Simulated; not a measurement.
# CH₄Ge (triplet): correlated methods under varied settings

Aim: run CH₄Ge (triplet) at one geometry under a spread of methods and options, and see what each costs and gives.

Computed with an electronic-structure code, Gaussian basis. Level: the settings change from run to run.

16 further runs of the same task are left out: 6 that didn't finish, 10 set aside as unsound or not needed.

**1. The system**

The geometry is a PBE0/def2-TZVP stationary point (not a proven minimum) of the parent state, kept for this charge and spin. No spin-orbit coupling is included. The filled d shell of Ge may be among the frozen orbitals whatever the setting's name suggests; the logs give the count.

6 atoms, charge 0, spin multiplicity 3.

Atoms are counted from 1 here; the program's logs count them from 0.

Bond lengths: Ge1–C2 1.963 Å, Ge1–H3 1.544 Å, Ge1–H4 1.540 Å, Ge1–H5 1.540 Å, C2–H6 1.109 Å. Angles: C2–Ge1–H3 120.4°, C2–Ge1–H4 104.4°, C2–Ge1–H5 104.4°, H3–Ge1–H4 109.4°, H3–Ge1–H5 109.4°, H4–Ge1–H5 108.2°, Ge1–C2–H6 108.7°.

**2. MP2 on ROHF/cc-pVDZ**

The input, in.yaml:

```yaml
crystal:
  periodic: [false, false, false]
  atoms:
    - {symbol: Ge, position_ang: [0.000000, 0.014339, 0.274342]}
    - {symbol: C, position_ang: [0.000000, -0.148650, -1.681807]}
    - {symbol: H, position_ang: [0.000002, 1.406130, 0.943111]}
    - {symbol: H, position_ang: [1.247538, -0.768698, 0.724686]}
    - {symbol: H, position_ang: [-1.247540, -0.768695, 0.724686]}
    - {symbol: H, position_ang: [0.000001, 0.869212, -2.123146]}
basis:
  gaussian: {orbitals: cc-pVDZ}
magnetization: {spin_polarized: false, initial_magnetization: 2}
correlation: {method: mp2, electrons: outside_noble_gas}
output: {forces: true}
```

Command:

```
$ dft run in.yaml --threads 1 --pin off --events-out ev --progress --plain --max-ram 2393MiB
```

Log:

```text
Functional definition: HF
  name "HF"
  cite "Fock, Z. Phys. 61, 126 (1930) doi:10.1007/BF01340294"
  parent pbe
  exchange = exact_x
  correlation = 0
632 factors; integrals over basis functions are off by at most 8.7e-4 eV
mean field evaluation 1: about -57561.5100 eV, gradient 1.3e1 eV
mean field evaluation 2: about -57561.5128 eV, gradient 1.3e1 eV
mean field evaluation 4: about -57563.0219 eV, gradient 2.1e0 eV
mean field evaluation 8: about -57563.0634 eV, gradient 2.5e-3 eV
mean field -57563.06344526 eV, -2115.4035639676 hartree, gradient 1.3e-6 eV, S^2 2.000000; 0 other end points of the search recorded, 0 dependent functions left out
mean field evaluation 16: about -57563.1256 eV, gradient 1.8e0 eV
15 core orbitals not correlated: weight in the atoms' cores, before any rotation towards them, 0.999 or more for the frozen orbitals, at most 0.000 for the correlated occupied ones
reference -57563.06344526 eV, -2115.4035639676 hartree; 7, 5 occupied and 39, 41 virtual orbitals, 632 factors
second order -5.13566791 eV of doubles, -0.07424628 eV of singles
the calculation of the forces begins
Total energy: -57568.27335945 eV, -2115.5950247826 hartree
Atom 0 at     0.000000     0.014339     0.274342 Å, force    -0.000002    -1.671185     0.173119 eV/Å
Atom 1 at     0.000000    -0.148650    -1.681807 Å, force     0.000003     2.043395     0.989057 eV/Å
Atom 2 at     0.000002     1.406130     0.943111 Å, force     0.000000     0.078764    -0.520982 eV/Å
Atom 3 at     1.247538    -0.768698     0.724686 Å, force     0.035449     0.092755     0.274912 eV/Å
Atom 4 at    -1.247540    -0.768695     0.724686 Å, force    -0.035449     0.092755     0.274912 eV/Å
Atom 5 at     0.000001     0.869212    -2.123146 Å, force    -0.000001    -0.636484    -1.191017 eV/Å
Dipole moment:     0.000000     0.214132     0.031233 e Å
```

Run time: 1.7 s. Hardware: 1 thread of Arm Neoverse V2, shared host.

**3. HF/def2-mTZVP**

Changes to in.yaml since step 2:

```diff
@@ -10,5 +10,6 @@
 basis:
-  gaussian: {orbitals: cc-pVDZ}
-magnetization: {spin_polarized: false, initial_magnetization: 2}
-correlation: {method: mp2, electrons: outside_noble_gas}
-output: {forces: true}
+  gaussian: {orbitals: def2-mTZVP}
+magnetization: {spin_polarized: true, initial_magnetization: 2}
+hamiltonian: {xc: hf}
+scf: {lower_state_search: full}
+output: {forces: true, orbitals: {seedname: orbitals}}
```

Same command.

Log (excerpt; [...] marks lines left out):

```text
Functional definition: HF
  name "HF"
  cite "Fock, Z. Phys. 61, 126 (1930) doi:10.1007/BF01340294"
  parent pbe
[...]
659 factors; integrals over basis functions are off by at most 1.2e-3 eV
[...]
mean field -57564.08824559 eV, -2115.4412246850 hartree, gradient 9.8e-6 eV, S^2 2.017003; 2 other end points of the search recorded, 0 dependent functions left out
[...]
reference -57564.08824559 eV, -2115.4412246850 hartree; 22, 20 occupied and 45, 47 virtual orbitals, 659 factors
Total energy: -57564.08824559 eV, -2115.4412246850 hartree
Atom 0 at     0.000000     0.014339     0.274342 Å, force    -0.000002    -1.894257     0.071893 eV/Å
Atom 1 at     0.000000    -0.148650    -1.681807 Å, force     0.000004     2.932730     0.967977 eV/Å
Atom 2 at     0.000002     1.406130     0.943111 Å, force    -0.000000     0.003489    -0.604152 eV/Å
Atom 3 at     1.247538    -0.768698     0.724686 Å, force    -0.012909     0.162888     0.286209 eV/Å
Atom 4 at    -1.247540    -0.768695     0.724686 Å, force     0.012909     0.162888     0.286209 eV/Å
Atom 5 at     0.000001     0.869212    -2.123146 Å, force    -0.000002    -1.367738    -1.008136 eV/Å
Dipole moment:     0.000000     0.230287     0.024016 e Å
```

Run time: 1.4 s. Hardware: 1 thread of Arm Neoverse V2, shared host.

From the report: ⟨S²⟩ of the determinant 2.017 (pure triplet: 2.00).

**4. CISD/aug-cc-pVDZ**

Changes to in.yaml since step 3:

```diff
@@ -10,6 +10,5 @@
 basis:
-  gaussian: {orbitals: def2-mTZVP}
-magnetization: {spin_polarized: true, initial_magnetization: 2}
-hamiltonian: {xc: hf}
-scf: {lower_state_search: full}
-output: {forces: true, orbitals: {seedname: orbitals}}
+  gaussian: {orbitals: aug-cc-pVDZ}
+magnetization: {spin_polarized: false, initial_magnetization: 2}
+correlation: {active_space: {ras: {orbitals: [5, 2, 73], electrons: 12, max_holes: 2, max_particles: 2}, fixed_orbitals: true}}
+scf: {lower_state_search: light}
```

Same command.

Log:

```text
Functional definition: HF
  name "HF"
  cite "Fock, Z. Phys. 61, 126 (1930) doi:10.1007/BF01340294"
  parent pbe
  exchange = exact_x
  correlation = 0
983 factors; integrals over basis functions are off by at most 5.1e-4 eV
mean field evaluation 1: about -57561.2378 eV, gradient 1.4e1 eV
mean field evaluation 2: about -57561.2377 eV, gradient 1.4e1 eV
mean field evaluation 4: about -57563.0530 eV, gradient 2.9e0 eV
mean field evaluation 8: about -57563.1214 eV, gradient 3.7e-3 eV
mean field -57563.12136667 eV, -2115.4056925399 hartree, gradient 1.6e-6 eV, S^2 2.000000; 0 other end points of the search recorded, 0 dependent functions left out
reference -57563.12136667 eV, -2115.4056925399 hartree; 22, 20 occupied and 73, 75 virtual orbitals, 983 factors
state -57569.21141251 eV, -2115.6294975966 hartree
Total energy: -57569.21141251 eV, -2115.6294975966 hartree
```

Wall time 34 s (1 thread of Arm Neoverse V2, shared host); peak memory 0.45 GiB.

From the report: 582,810 determinants.

**5. CISD/cc-pVDZ**

Changes to in.yaml since step 4:

```diff
@@ -10,5 +10,5 @@
 basis:
-  gaussian: {orbitals: aug-cc-pVDZ}
+  gaussian: {orbitals: cc-pVDZ}
 magnetization: {spin_polarized: false, initial_magnetization: 2}
-correlation: {active_space: {ras: {orbitals: [5, 2, 73], electrons: 12, max_holes: 2, max_particles: 2}, fixed_orbitals: true}}
-scf: {lower_state_search: light}
+correlation: {active_space: {ras: {orbitals: [10, 2, 39], electrons: 22, max_holes: 2, max_particles: 2}, fixed_orbitals: true}}
+output: {forces: true}
```

Launched as before.

Log (excerpt; [...] marks lines left out):

```text
Functional definition: HF
  name "HF"
  cite "Fock, Z. Phys. 61, 126 (1930) doi:10.1007/BF01340294"
  parent pbe
[...]
632 factors; integrals over basis functions are off by at most 8.7e-4 eV
[...]
mean field -57563.06344526 eV, -2115.4035639676 hartree, gradient 1.3e-6 eV, S^2 2.000000; 0 other end points of the search recorded, 0 dependent functions left out
reference -57563.06344526 eV, -2115.4035639676 hartree; 22, 20 occupied and 39, 41 virtual orbitals, 632 factors
state -57569.41061179 eV, -2115.6368180352 hartree
[...]
Total energy: -57569.41061179 eV, -2115.6368180352 hartree
Atom 0 at     0.000000     0.014339     0.274342 Å, force    -0.000002    -1.711097     0.184034 eV/Å
Atom 1 at     0.000000    -0.148650    -1.681807 Å, force     0.000003     2.071425     1.082460 eV/Å
Atom 2 at     0.000002     1.406130     0.943111 Å, force    -0.000000    -0.005087    -0.564728 eV/Å
Atom 3 at     1.247538    -0.768698     0.724686 Å, force    -0.035477     0.142780     0.252815 eV/Å
Atom 4 at    -1.247540    -0.768695     0.724686 Å, force     0.035477     0.142780     0.252815 eV/Å
Atom 5 at     0.000001     0.869212    -2.123146 Å, force    -0.000001    -0.640800    -1.207396 eV/Å
Dipole moment:     0.000000     0.213332     0.033149 e Å
```

Wall time 80 s (1 thread of Arm Neoverse V2, shared host); peak memory 0.48 GiB.

From the report: 641,042 determinants.

**6. All runs side by side**

Where basis and cores are those of an earlier UCCSDT(Q)/cc-pVDZ run (-57569.5808 eV), and the state is the same kind, the miss against it is given.

```csv
level,correlated,functions,energy (eV),from UCCSDT(Q) (meV),time
MP2 on ROHF/cc-pVDZ,outside noble gas,61,-57568.2734,1307.4,1.7 s
HF/def2-mTZVP,,67,-57564.0882,,1.4 s
CISD/aug-cc-pVDZ,outside noble gas,95,-57569.2114,,34 s
CISD/cc-pVDZ,valence,61,-57569.4106,,80 s
```

**7. What came out**

| quantity | value |
| --- | --- |
| runs | 4 |
| quickest | HF/def2-mTZVP, 1.4 s |
| slowest | CISD/cc-pVDZ, 80 s |

What this shows: Total energies in different bases, with other cores or another treatment of relativity can't be set against each other. CISD/cc-pVDZ took 55 times as long as HF/def2-mTZVP; the jobs differ in more than the method.
